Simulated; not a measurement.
# NaSb2Au: what a guessed cell relaxes into, part 2 of 2

Aim: relax a trial structure of NaSb2Au and see where it ends.

DFT PBE, scalar-relativistic, plane waves, PAW. The steps go on from the part before.

**4. Final relaxation**

The end of the coarse run is made exact in the group found at a tolerance of 0.06 Å and reduced to its primitive cell.

input.yaml reads:

```yaml
crystal:
  lattice:
    - [4.3965106206, 0.0, 0.0]
    - [-2.1982553103, 3.8074898855, 0.0]
    - [0.0, 0.0, 6.7706256061]
  atoms:
    - { symbol: Na, position: [0.0, 0.0, 0.5] }
    - { symbol: Sb, position: [0.6666666667, 0.3333333333, 0.8198603105] }
    - { symbol: Sb, position: [0.3333333333, 0.6666666667, 0.1801396895] }
    - { symbol: Au, position: [0.0, 0.0, 0.0] }
basis:
  ecutwfc: 420
kpoints:
  mp_grid: { grid: [12, 12, 8] }
hamiltonian:
  xc: pbe
scf:
  occupations: { method: gaussian, width: 0.1 }
output:
  forces: true
  stress: true
  eigenvalues: true
relax:
  adjacent_minimum: "off"
  f_tol: 0.01
  max_steps: 80
  cell: { stress_tol: 0.05 }
```

Command:

```bash
> dft run input.yaml --threads 1 --pin off --max-ram 2048MiB --backend cpu --events-out ev --progress --plain --runs-dir out
```

The log of the run:

```text
Warning: RAYON_NUM_THREADS=1 ignored (pool sized by the plan → 1); use --threads N
Engine: dft, aarch64-unknown-linux-gnu
Pseudopotentials: kind: paw
Pseudopotential: Na, paw, valence charge 9, recommended cutoff 420 eV (normal), Na.paw
Pseudopotential: Sb, paw, valence charge 15, recommended cutoff 420 eV (normal), Sb.paw
Pseudopotential: Au, paw, valence charge 19, recommended cutoff 420 eV (normal), Au.paw
Functional definition: PBE
  parameter kappa = 0.804
  parameter beta = 0.06672455060314922
  exchange = pbe_x(kappa = kappa, mu = beta*pi^2/3)
  correlation = pbe_c(beta = beta)
Crystal: 4 atoms, lattice volume = 113.338 Å³
Basis set: ecut = 420 eV, 2237 PW (Γ), exchange–correlation on 60×60×96 points (8 copies of the dense FFT grid, shifted against one another)
Bands: 35, of which v1, the nominal top of the filled ones, is band 29 counted from 1 (28 counted from 0)
Symmetry: 12 space group operations
Space group: P-3m1 (ITA 164), of the structure as read, at distance tolerance 4.8e-5 Å
k-points: 131 of 1152
Non-local potential: Na, projectors of the file, l = 0: 3, l = 1: 2, l = 2: 1
Non-local potential: Sb, projectors of the file, l = 0: 2, l = 1: 2, l = 2: 2, l = 3: 2
Non-local potential: Au, projectors of the file, l = 0: 3, l = 1: 2, l = 2: 2, l = 3: 1
PAW form: soft (Blöchl's): semilocal exchange-correlation on the pseudo side does not see the compensation charge
PAW one-centre angular grid: Na, 110 points (default); XC on 64 Gauss nodes
PAW one-centre angular grid: Sb, 590 points (default); XC on 64 Gauss nodes
PAW one-centre angular grid: Au, 590 points (default); XC on 64 Gauss nodes
Initial density: superposition of atomic densities (neutral atoms: chi_scale 0, normalization atom), corrected by the library's trained network
Initial wavefunctions: pseudopotential atomic-orbital guess
Functional: x = pbe(κ = 0.804, μ = 0.2195149727645171), c = pbe(β = 0.06672455060314922)
SCF iter   1: F=—  HF=-27605.367049 eV  |F-HF|=—  |Δ(HF+E_count)|=         —  Δρ=1.42e-3  dr2=2.25e-3  ethr=1.77e-3  ⟨swp⟩=6.9  Hψ=19221  notcnv=0
preconditioner: auto → LDOS  [metal: Δε(μ)=0.028 eV  Ē_g=8.199 eV  σ=0.100 eV  W_gap=0.15  n_scr=22 (ndim 8)  ℏωp=16.4 eV  f_vac=0.074  D(μ)=1.79/eV (n_scr^D=8)  β→1.0]
SCF iter   2: F=—  HF=-27605.368585 eV  |F-HF|=—  |Δ(HF+E_count)|=   1.54e-3  Δρ=6.69e-4  dr2=7.21e-4  ethr=3.88e-6  ⟨swp⟩=3.0  Hψ=9657  notcnv=0
SCF iter   3: F=—  HF=-27605.368453 eV  |F-HF|=—  |Δ(HF+E_count)|=   1.32e-4  Δρ=2.84e-4  dr2=1.01e-4  ethr=1.24e-6  ⟨swp⟩=2.0  Hψ=8101  notcnv=0
SCF iter   4: F=—  HF=-27605.368425 eV  |F-HF|=—  |Δ(HF+E_count)|=   2.76e-5  Δρ=5.09e-5  dr2=2.59e-6  ethr=1.75e-7  ⟨swp⟩=2.0  Hψ=7565  notcnv=0
SCF iter   5: F=—  HF=-27605.368432 eV  |F-HF|=—  |Δ(HF+E_count)|=   6.81e-6  Δρ=1.67e-5  dr2=5.92e-7  ethr=4.46e-9  ⟨swp⟩=2.0  Hψ=8230  notcnv=0
SCF iter   6: F=-27605.368432 eV  HF=-27605.368432 eV  |F-HF|=1.57e-8  |Δ(HF+E_count)|=   2.47e-8  Δρ=6.01e-6  dr2=5.36e-8  ethr=1.72e-10  ⟨swp⟩=7.2  Hψ=23217  notcnv=0
SCF 1 converged in 6 iterations: F = -27605.368432 eV  dr2 = 5.36e-8
relax step   1: F+E_penalty+E_count = -27605.36843221 eV  Δ(F+E_penalty+E_count) = +0.000e0 eV  max|allowed force component| = 7.893e-2 eV/Å  Δτ_max = 0.0000 Å  P = -0.213 GPa  Ω = 113.338 Å³  (6 SCF iters, dr2 threshold 1.00e-7 eV, accepted)
Crystal: 4 atoms, lattice volume = 112.489 Å³
Basis set: ecut = 420 eV, 2225 PW (Γ), exchange–correlation on 60×60×96 points (8 copies of the dense FFT grid, shifted against one another)
Initial density: handed on by an earlier stage of this run
Initial wavefunctions: those handed on with the density
iter 1 solved again at ethr=1.04e-5 eV; its pass at ethr=3.10e-3 eV (dr2=6.04e-3 eV) is discarded
SCF iter   1: F=—  HF=-27605.373650 eV  |F-HF|=—  |Δ(HF+E_count)|=         —  Δρ=1.75e-3  dr2=5.58e-3  ethr=1.04e-5  ⟨swp⟩=2.0  Hψ=22813  notcnv=0
preconditioner: auto → LDOS  [metal: Δε(μ)=0.007 eV  Ē_g=8.176 eV  σ=0.100 eV  W_gap=0.04  n_scr=22 (ndim 8)  ℏωp=16.4 eV  f_vac=0.063  D(μ)=1.63/eV (n_scr^D=2)  β→1.0]
SCF iter   2: F=—  HF=-27605.372941 eV  |F-HF|=—  |Δ(HF+E_count)|=   7.08e-4  Δρ=1.13e-3  dr2=1.92e-3  ethr=9.62e-6  ⟨swp⟩=2.0  Hψ=7739  notcnv=0
SCF iter   3: F=—  HF=-27605.372416 eV  |F-HF|=—  |Δ(HF+E_count)|=   5.25e-4  Δρ=2.34e-4  dr2=1.28e-4  ethr=3.31e-6  ⟨swp⟩=2.0  Hψ=7736  notcnv=0
SCF iter   4: F=—  HF=-27605.372387 eV  |F-HF|=—  |Δ(HF+E_count)|=   2.93e-5  Δρ=5.22e-5  dr2=6.23e-6  ethr=2.21e-7  ⟨swp⟩=2.0  Hψ=7743  notcnv=0
SCF iter   5: F=—  HF=-27605.372386 eV  |F-HF|=—  |Δ(HF+E_count)|=   5.63e-7  Δρ=1.92e-5  dr2=7.15e-7  ethr=1.07e-8  ⟨swp⟩=2.0  Hψ=5746  notcnv=0
SCF iter   6: F=-27605.372386 eV  HF=-27605.372386 eV  |F-HF|=5.59e-9  |Δ(HF+E_count)|=   6.20e-8  Δρ=3.71e-6  dr2=1.71e-8  ethr=6.71e-10  ⟨swp⟩=7.0  Hψ=19122  notcnv=0
SCF 2 converged in 6 iterations: F = -27605.372386 eV  dr2 = 1.71e-8
relax step   2: F+E_penalty+E_count = -27605.37238608 eV  Δ(F+E_penalty+E_count) = -3.954e-3 eV  max|allowed force component| = 5.059e-2 eV/Å  Δτ_max = 0.0276 Å  P = -0.304 GPa  Ω = 112.489 Å³  energy of the carried Pulay correction = +1.596e-4 eV  (6 SCF iters, dr2 threshold 3.89e-7 eV, accepted)
Crystal: 4 atoms, lattice volume = 111.820 Å³
Basis set: ecut = 420 eV, 2189 PW (Γ), exchange–correlation on 60×60×96 points (8 copies of the dense FFT grid, shifted against one another)
iter 1 solved again at ethr=3.42e-6 eV; its pass at ethr=3.10e-3 eV (dr2=1.98e-3 eV) is discarded
SCF iter   1: F=—  HF=-27605.373720 eV  |F-HF|=—  |Δ(HF+E_count)|=         —  Δρ=8.32e-4  dr2=2.13e-3  ethr=3.42e-6  ⟨swp⟩=2.0  Hψ=21342  notcnv=0
preconditioner: auto → LDOS  [metal: Δε(μ)=0.007 eV  Ē_g=8.223 eV  σ=0.100 eV  W_gap=0.04  n_scr=22 (ndim 8)  ℏωp=16.5 eV  f_vac=0.061  D(μ)=1.62/eV (n_scr^D=2)  β→1.0]
SCF iter   2: F=—  HF=-27605.373401 eV  |F-HF|=—  |Δ(HF+E_count)|=   3.19e-4  Δρ=6.09e-4  dr2=5.93e-4  ethr=3.42e-6  ⟨swp⟩=2.2  Hψ=6363  notcnv=0
SCF iter   3: F=—  HF=-27605.373279 eV  |F-HF|=—  |Δ(HF+E_count)|=   1.22e-4  Δρ=1.20e-4  dr2=2.14e-5  ethr=1.02e-6  ⟨swp⟩=2.2  Hψ=8303  notcnv=0
SCF iter   4: F=—  HF=-27605.373279 eV  |F-HF|=—  |Δ(HF+E_count)|=   6.95e-8  Δρ=1.85e-5  dr2=5.42e-7  ethr=3.69e-8  ⟨swp⟩=2.0  Hψ=7729  notcnv=0
SCF iter   5: F=-27605.373279 eV  HF=-27605.373279 eV  |F-HF|=1.12e-7  |Δ(HF+E_count)|=   1.08e-7  Δρ=8.95e-6  dr2=1.53e-7  ethr=5.80e-10  ⟨swp⟩=6.7  Hψ=18424  notcnv=0
SCF 3 converged in 5 iterations: F = -27605.373279 eV  dr2 = 1.53e-7
relax step   3: F+E_penalty+E_count = -27605.37327889 eV  Δ(F+E_penalty+E_count) = -8.928e-4 eV  max|allowed force component| = 2.494e-3 eV/Å  Δτ_max = 0.0016 Å  P = +0.070 GPa  Ω = 111.820 Å³  energy of the carried Pulay correction = +2.861e-4 eV  (5 SCF iters, dr2 threshold 3.36e-7 eV, accepted)
Crystal: 4 atoms, lattice volume = 111.966 Å³
iter 1 solved again at ethr=1.26e-7 eV; its pass at ethr=3.10e-3 eV (dr2=7.28e-5 eV) is discarded
SCF iter   1: F=—  HF=-27605.373316 eV  |F-HF|=—  |Δ(HF+E_count)|=         —  Δρ=1.59e-4  dr2=8.76e-5  ethr=1.26e-7  ⟨swp⟩=2.0  Hψ=21334  notcnv=0
preconditioner: auto → LDOS  [metal: Δε(μ)=0.011 eV  Ē_g=8.237 eV  σ=0.100 eV  W_gap=0.06  n_scr=22 (ndim 8)  ℏωp=16.5 eV  f_vac=0.062  D(μ)=1.64/eV (n_scr^D=2)  β→1.0]
SCF iter   2: F=—  HF=-27605.373316 eV  |F-HF|=—  |Δ(HF+E_count)|=   2.02e-7  Δρ=1.19e-4  dr2=2.27e-5  ethr=1.26e-7  ⟨swp⟩=2.4  Hψ=7961  notcnv=0
SCF iter   3: F=—  HF=-27605.373301 eV  |F-HF|=—  |Δ(HF+E_count)|=   1.45e-5  Δρ=2.33e-5  dr2=1.03e-6  ethr=3.91e-8  ⟨swp⟩=2.0  Hψ=7733  notcnv=0
SCF iter   4: F=—  HF=-27605.373301 eV  |F-HF|=—  |Δ(HF+E_count)|=   2.43e-7  Δρ=3.88e-6  dr2=3.02e-8  ethr=1.78e-9  ⟨swp⟩=2.0  Hψ=7733  notcnv=0
SCF iter   5: F=-27605.373301 eV  HF=-27605.373301 eV  |F-HF|=4.93e-9  |Δ(HF+E_count)|=   1.07e-9  Δρ=1.85e-6  dr2=6.68e-9  ethr=4.09e-11  ⟨swp⟩=6.1  Hψ=17838  notcnv=0
SCF 4 converged in 5 iterations: F = -27605.373301 eV  dr2 = 6.68e-9
relax step   4: F+E_penalty+E_count = -27605.37330116 eV  Δ(F+E_penalty+E_count) = -2.226e-5 eV  max|allowed force component| = 1.583e-3 eV/Å  Δτ_max = 0.0007 Å  P = +0.020 GPa  Ω = 111.966 Å³  energy of the carried Pulay correction = +2.585e-4 eV  (5 SCF iters, dr2 threshold 2.37e-8 eV, accepted)
Crystal: 4 atoms, lattice volume = 112.112 Å³
iter 1 solved again at ethr=1.27e-7 eV; its pass at ethr=3.10e-3 eV (dr2=7.35e-5 eV) is discarded
SCF iter   1: F=—  HF=-27605.373329 eV  |F-HF|=—  |Δ(HF+E_count)|=         —  Δρ=1.53e-4  dr2=8.13e-5  ethr=1.27e-7  ⟨swp⟩=3.0  Hψ=22586  notcnv=0
preconditioner: auto → LDOS  [metal: Δε(μ)=0.009 eV  Ē_g=8.232 eV  σ=0.100 eV  W_gap=0.05  n_scr=22 (ndim 8)  ℏωp=16.4 eV  f_vac=0.062  D(μ)=1.65/eV (n_scr^D=2)  β→1.0]
SCF iter   2: F=—  HF=-27605.373327 eV  |F-HF|=—  |Δ(HF+E_count)|=   2.36e-6  Δρ=1.06e-4  dr2=1.82e-5  ethr=1.27e-7  ⟨swp⟩=2.0  Hψ=7741  notcnv=0
SCF iter   3: F=—  HF=-27605.373315 eV  |F-HF|=—  |Δ(HF+E_count)|=   1.20e-5  Δρ=2.80e-5  dr2=1.65e-6  ethr=3.15e-8  ⟨swp⟩=2.0  Hψ=7735  notcnv=0
SCF iter   4: F=—  HF=-27605.373313 eV  |F-HF|=—  |Δ(HF+E_count)|=   1.37e-6  Δρ=5.46e-6  dr2=6.55e-8  ethr=2.85e-9  ⟨swp⟩=2.0  Hψ=7733  notcnv=0
SCF iter   5: F=—  HF=-27605.373313 eV  |F-HF|=—  |Δ(HF+E_count)|=   5.10e-9  Δρ=2.33e-6  dr2=9.50e-9  ethr=1.13e-11  ⟨swp⟩=6.3  Hψ=19225  notcnv=0
SCF iter   6: F=-27605.373313 eV  HF=-27605.373313 eV  |F-HF|=1.02e-10  |Δ(HF+E_count)|=   1.73e-9  Δρ=4.56e-7  dr2=2.67e-10  ethr=1.13e-11  ⟨swp⟩=5.0  Hψ=14752  notcnv=0
SCF 5 converged in 6 iterations: F = -27605.373313 eV  dr2 = 2.67e-10
relax step   5: F+E_penalty+E_count = -27605.37331343 eV  Δ(F+E_penalty+E_count) = -1.227e-5 eV  max|allowed force component| = 2.194e-3 eV/Å  Δτ_max = 0.0012 Å  P = -0.009 GPa  Ω = 112.112 Å³  energy of the carried Pulay correction = +2.308e-4 eV  (6 SCF iters, dr2 threshold 6.54e-9 eV, accepted)
Initial wavefunctions: pseudopotential atomic-orbital guess (no wavefunctions were taken with the density)
iter 1 solved again at ethr=4.26e-7 eV; its pass at ethr=3.10e-3 eV (dr2=2.47e-4 eV) is discarded
SCF iter   1: F=—  HF=-27605.372929 eV  |F-HF|=—  |Δ(HF+E_count)|=         —  Δρ=7.67e-5  dr2=2.06e-7  ethr=4.26e-7  ⟨swp⟩=3.1  Hψ=29812  notcnv=0
eigensolver tolerance schedule: the retry pair's looser diagonalisation over-reported the residual by 1194.97 of it (diagonalisation noise at 0.20 of the residual, at the tolerance the schedule requests for it); recorded, not acted on — ethr = c·dr2/N_el stays at c = 1.0e-1
preconditioner: auto → LDOS  [metal: Δε(μ)=0.008 eV  Ē_g=8.229 eV  σ=0.100 eV  W_gap=0.04  n_scr=22 (ndim 8)  ℏωp=16.4 eV  f_vac=0.062  D(μ)=1.65/eV (n_scr^D=2)  β→1.0]
SCF iter   2: F=—  HF=-27605.373063 eV  |F-HF|=—  |Δ(HF+E_count)|=   1.34e-4  Δρ=5.03e-6  dr2=1.40e-8  ethr=3.56e-10  ⟨swp⟩=2.4  Hψ=8587  notcnv=0
SCF iter   3: F=—  HF=-27605.373063 eV  |F-HF|=—  |Δ(HF+E_count)|=   7.02e-9  Δρ=2.39e-6  dr2=4.00e-9  ethr=2.42e-11  ⟨swp⟩=2.0  Hψ=8389  notcnv=0
SCF iter   4: F=—  HF=-27605.373063 eV  |F-HF|=—  |Δ(HF+E_count)|=   3.01e-9  Δρ=4.06e-7  dr2=1.37e-10  ethr=6.90e-12  ⟨swp⟩=2.0  Hψ=7796  notcnv=0
SCF iter   5: F=—  HF=-27605.373063 eV  |F-HF|=—  |Δ(HF+E_count)|=  1.56e-10  Δρ=1.58e-7  dr2=4.30e-11  ethr=1.00e-12  ⟨swp⟩=6.1  Hψ=18527  notcnv=0
SCF iter   6: F=-27605.373063 eV  HF=-27605.373063 eV  |F-HF|=0.00e0  |Δ(HF+E_count)|=  1.09e-11  Δρ=4.98e-8  dr2=3.34e-12  ethr=1.00e-12  ⟨swp⟩=4.6  Hψ=14427  notcnv=0
SCF 6 converged in 6 iterations: F = -27605.373063 eV  dr2 = 3.34e-12
relax step   6: F+E_penalty+E_count = -27605.37306299 eV  Δ(F+E_penalty+E_count) = +2.504e-4 eV  max|allowed force component| = 2.099e-3 eV/Å  Δτ_max = 0.0000 Å  P = -0.008 GPa  Ω = 112.112 Å³  stress off target by 1.50e-2 GPa  SCF on the basis re-selected at this cell (its energy is not comparable with the rows above)  (6 SCF iters)
basis re-selected at this cell: Δ(F+E_penalty+E_count) = +2.504e-4 eV, ΔP = +0.001 GPa vs the last step (what re-selecting the basis moved, of the pressure what is left beyond the Pulay correction that the steps carried, after the strain that the cell walked since its last selection, with what the two solves' SCF thresholds leave and, on support functions, any second-order correction that the steps lacked; it is no measure of the basis error at this ecutwfc). This SCF's stress stands 1.50e-2 GPa from its target on what of the cell is left free (relax.cell.stress_tol is 5.00e-2 GPa) and its largest allowed force component is 2.10e-3 eV/Å (relax.f_tol is 1.00e-2 eV/Å): within both
SCF converged after 6 iterations
Free energy (F): -27605.373063 eV
Harris-Foulkes:  -27605.373063 eV  (|F-HF|=0.00e0)
Internal energy: -27605.364804 eV  (E = F + TS)
E sigma→0 (E₀):  -27605.368933 eV
Entropy (-TS):   -0.008259 eV (-2.065 meV/atom)
Fermi energy:    9.136216 eV
--- Per-component energies (eV) ---
  E_band       = -983.717391
  E_kinetic    = 1137.333750
  E_local      = -8223.470442  (includes V_loc(G=0)·N_el)
  E_nonlocal   = 911.296480
  E_hartree    = 3549.048922
  E_xc         = -543.858495
  E_vxc        = -517.833165  (∫ρ·V_xc dr)
  E_paw        = -19119.565711  (= ΣΔE_a)
  E_vpaw       = -1389.143317  (= ΣTr[D̂ρ^β])
  E_aug_tail   = 0.001391  (compensation charges beyond the density's cutoff)
  E_ewald      = -5316.150699
  E_smearing   = -0.008259  (= −TS)
  E_closure    = -0.000000  (closes the sum)
  Σ components = -27605.373063   (vs F -27605.373063, Δ=0.00e0)
--- Forces (eV/Å), atoms counted from 1 ---
  atom   1  Na     0.00000000    -0.00000000     0.00000000
  atom   2  Sb    -0.00000000    -0.00000000     0.00209894
  atom   3  Sb     0.00000000     0.00000000    -0.00209894
  atom   4  Au     0.00000000     0.00000000     0.00000000
  max |Σ_I F_I| component: 2.31e-18 eV/Å
--- Stress (GPa, compression-positive) ---
       -0.014989      -0.000000       0.000000
       -0.000000      -0.014989       0.000000
        0.000000       0.000000       0.006228
  P = ⅓ Tr σ = -0.0079 GPa (-0.079 kbar)
--- Band table (eV; the first three rows and the last of 131) ---
  k-point 0: bands = ["-97.5454", "-48.9888", "-48.9888", "-48.8800", "-43.6055", "-20.1400", "-20.1400", "-20.1287", "-20.1277", "-20.1277", "-20.1206", "-20.1178", "-20.1178", "-20.1057", "-20.1057", "-15.5285", "-15.5285", "-15.5173", "-2.4603", "0.2840", "3.0276", "3.0276", "3.3951", "4.0727", "4.0727", "5.8669", "9.1443", "9.1443", "9.6333", "10.3708", "10.3708", "11.1723", "12.5085", "14.1527", "14.1527"]
  k-point 1: bands = ["-97.5454", "-48.9888", "-48.9888", "-48.8800", "-43.6055", "-20.1400", "-20.1400", "-20.1287", "-20.1277", "-20.1277", "-20.1206", "-20.1178", "-20.1178", "-20.1057", "-20.1057", "-15.5285", "-15.5285", "-15.5173", "-2.4499", "0.2398", "3.0280", "3.0280", "3.4406", "4.0726", "4.0726", "5.9517", "9.1337", "9.1337", "9.3623", "10.3939", "10.3939", "11.3231", "12.4963", "14.0863", "14.0863"]
  k-point 2: bands = ["-97.5454", "-48.9888", "-48.9888", "-48.8800", "-43.6055", "-20.1400", "-20.1400", "-20.1288", "-20.1277", "-20.1277", "-20.1205", "-20.1178", "-20.1178", "-20.1057", "-20.1057", "-15.5285", "-15.5285", "-15.5174", "-2.4240", "0.1368", "3.0289", "3.0289", "3.5424", "4.0725", "4.0725", "6.2060", "8.7696", "9.1091", "9.1091", "10.4494", "10.4494", "11.6078", "12.4485", "13.9384", "13.9384"]
  k-point 130: bands = ["-97.5454", "-48.9892", "-48.9892", "-48.8800", "-43.6054", "-20.1445", "-20.1315", "-20.1315", "-20.1238", "-20.1238", "-20.1205", "-20.1187", "-20.1114", "-20.1114", "-20.1056", "-15.5326", "-15.5326", "-15.5158", "-0.4365", "-0.4365", "3.2341", "3.5349", "3.5349", "4.1454", "4.1472", "4.1472", "6.3846", "6.3846", "6.7190", "10.3350", "10.3350", "13.1816", "13.2095", "13.2095", "14.0605"]
--- Relaxed structure (5 steps of the walk, 5 accepted, 1 SCFs on fresh bases) ---
  F+E_penalty+E_count = -27605.37306299 eV   max|allowed force component| = 2.099e-3 eV/Å   (the final SCF, on the basis selected at the relaxed cell)
  cell:  # Å, volume = 112.1122 Å³
    - [4.3573043823317565, 0.0, -1.866317124978136e-33]
    - [-2.1786521911658783, 3.7735362871205633, -2.3120246932101013e-33]
    - [-2.8741280542314754e-33, -5.7707102338866345e-33, 6.818465062267369]
  atoms:
    - { symbol: Na, position: [4.5791727130791786e-35, 2.4962019450422446e-35, 0.5] }
    - { symbol: Sb, position: [0.6666666666666666, 0.3333333333333333, 0.8163172766224124] }
    - { symbol: Sb, position: [0.3333333333333333, 0.6666666666666667, 0.18368272337758762] }
    - { symbol: Au, position: [4.037712687116291e-35, 2.4171665272572634e-35, -4.118046071574423e-84] }
```

Wall time 3.5 min (1 thread of Arm Neoverse V1, shared host); peak memory 0.65 GiB.

Relaxation path:

```
step  E - E(step 1) (eV/cell)  largest force component (eV/Å)  pressure (GPa)  volume (Å³)
   1                   0.0000                          0.0789           -0.21       113.34
   2                  -0.0040                          0.0506           -0.30       112.49
   3                  -0.0048                          0.0025            0.07       111.82
   4                  -0.0049                          0.0016            0.02       111.97
   5                  -0.0049                          0.0022           -0.01       112.11
   6                  -0.0046                          0.0021           -0.01       112.11
```

Step 1 is the start. Step 6 repeats the geometry before it on a plane-wave basis chosen anew for that cell, so its energy need not be comparable with the rows above.

|  | before | after | change |
| --- | --- | --- | --- |
| a (Å) | 4.397 | 4.357 | -0.9 % |
| b (Å) | 4.397 | 4.357 | -0.9 % |
| c (Å) | 6.771 | 6.818 | +0.7 % |
| volume (Å³/atom) | 28.33 | 28.03 | -1.1 % |
| shortest distance (Å) | 2.816 | 2.810 | -0.2 % |
| space group (0.01 Å) | P-3m1 | P-3m1 | same |

The run keeps the 12 symmetry operations of the start, so it could not have lowered the symmetry.

**5. Changed: lower_state_search off, accuracy high, ecutwfc left out**

input.yaml reads:

```yaml
crystal:
  lattice:
    - [4.3573043823, 0.0, 0.0]
    - [-2.1786521912, 3.7735362871, 0.0]
    - [0.0, 0.0, 6.8184650623]
  atoms:
    - { symbol: Na, position: [0.0, 0.0, 0.5] }
    - { symbol: Sb, position: [0.6666666667, 0.3333333333, 0.8163172766] }
    - { symbol: Sb, position: [0.3333333333, 0.6666666667, 0.1836827234] }
    - { symbol: Au, position: [0.0, 0.0, 0.0] }
kpoints:
  mp_grid: { grid: [12, 12, 8] }
hamiltonian:
  xc: pbe
scf:
  occupations: { method: gaussian, width: 0.1 }
  lower_state_search: "off"
output:
  forces: true
  eigenvalues: true
  stress: true
accuracy: high
```

Command:

```bash
> dft run input.yaml --threads 1 --pin off --max-ram 2048MiB --backend cpu --events-out ev --progress --plain --runs-dir out
```

The log of the run, cut to the lines that bear on the results:

```text
Warning: RAYON_NUM_THREADS=1 ignored (pool sized by the plan → 1); use --threads N
[...]
[... 5 set-up lines as earlier in the session ...]
[...]
Crystal: 4 atoms, lattice volume = 112.112 Å³
Basis set: ecut = 420 eV, 2225 PW (Γ), exchange–correlation on 72×72×108 points (8 copies of the dense FFT grid, shifted against one another)
Bands: 35, of which v1, the nominal top of the filled ones, is band 29 counted from 1 (28 counted from 0)
[... 2 set-up lines as earlier in the session ...]
k-points: 131 of 1152
[...]
SCF iter   1: F=—  HF=-27605.371823 eV  |F-HF|=—  |Δ(HF+E_count)|=         —  Δρ=1.46e-3  dr2=2.53e-3  ethr=1.77e-3  ⟨swp⟩=6.8  Hψ=19175  notcnv=0
[...]
SCF iter   9: F=-27605.373063 eV  HF=-27605.373063 eV  |F-HF|=1.09e-11  |Δ(HF+E_count)|=  7.28e-12  Δρ=1.20e-7  dr2=3.65e-11  ethr=1.00e-12  ⟨swp⟩=5.0  Hψ=17083  notcnv=0
[...]
SCF converged after 9 iterations
Free energy (F): -27605.373063 eV
[...]
E sigma→0 (E₀):  -27605.368933 eV
Entropy (-TS):   -0.008259 eV (-2.065 meV/atom)
Fermi energy:    9.136218 eV
[...]
--- Forces (eV/Å), atoms counted from 1 ---
  atom   1  Na    -0.00000000     0.00000000     0.00000000
  atom   2  Sb    -0.00000000    -0.00000000     0.00209932
  atom   3  Sb     0.00000000     0.00000000    -0.00209932
  atom   4  Au     0.00000000     0.00000000     0.00000000
[...]
--- Stress (GPa, compression-positive) ---
       -0.014994      -0.000000      -0.000000
       -0.000000      -0.014994      -0.000000
       -0.000000      -0.000000       0.006224
  P = ⅓ Tr σ = -0.0079 GPa (-0.079 kbar)
--- Band table (eV; the first three rows and the last of 131) ---
[...]
```

Run time: 41 s. Hardware: 1 thread of Arm Neoverse V1, shared host; peak memory 0.63 GiB.

```csv
run,ending,energy change,pressure (GPa),gap (eV),force (eV/Å),cycles,time
step 4,converged,0,0.0,0.00,0.00,-,3.5 min
variant,converged,0.0 meV/atom,0.0,0.00,0.00,9,41 s
```

The changed input (search for lower states and accuracy level) leaves the energy the same to the digits printed.

**6. Results**

What follows sums up all 2 parts. Changes of volume or cell count from the first structure of part 1.

| quantity | value |
| --- | --- |
| symmetry at the end (tolerance 0.05 Å) | space group P-3m1 (No. 164) |
| conventional cell | a = 4.357 Å, b = 4.357 Å, c = 6.818 Å, α = 90.00°, β = 90.00°, γ = 120.00° |
| volume | 28.03 Å³/atom |
| energy over the elements | -0.16 eV/atom |
| gap on the mesh | none (metal) |

What this shows: The space group P-3m1 (No. 164) is kept, and the volume per atom grows by 23.5 % from the first guess. A negative formation energy is needed for stability but isn't enough; other structures and compounds were not set against it here. No finished test with a distortion of lower symmetry is shown, so the end may be a saddle point. Spin-orbit coupling is left out for Au, Sb.
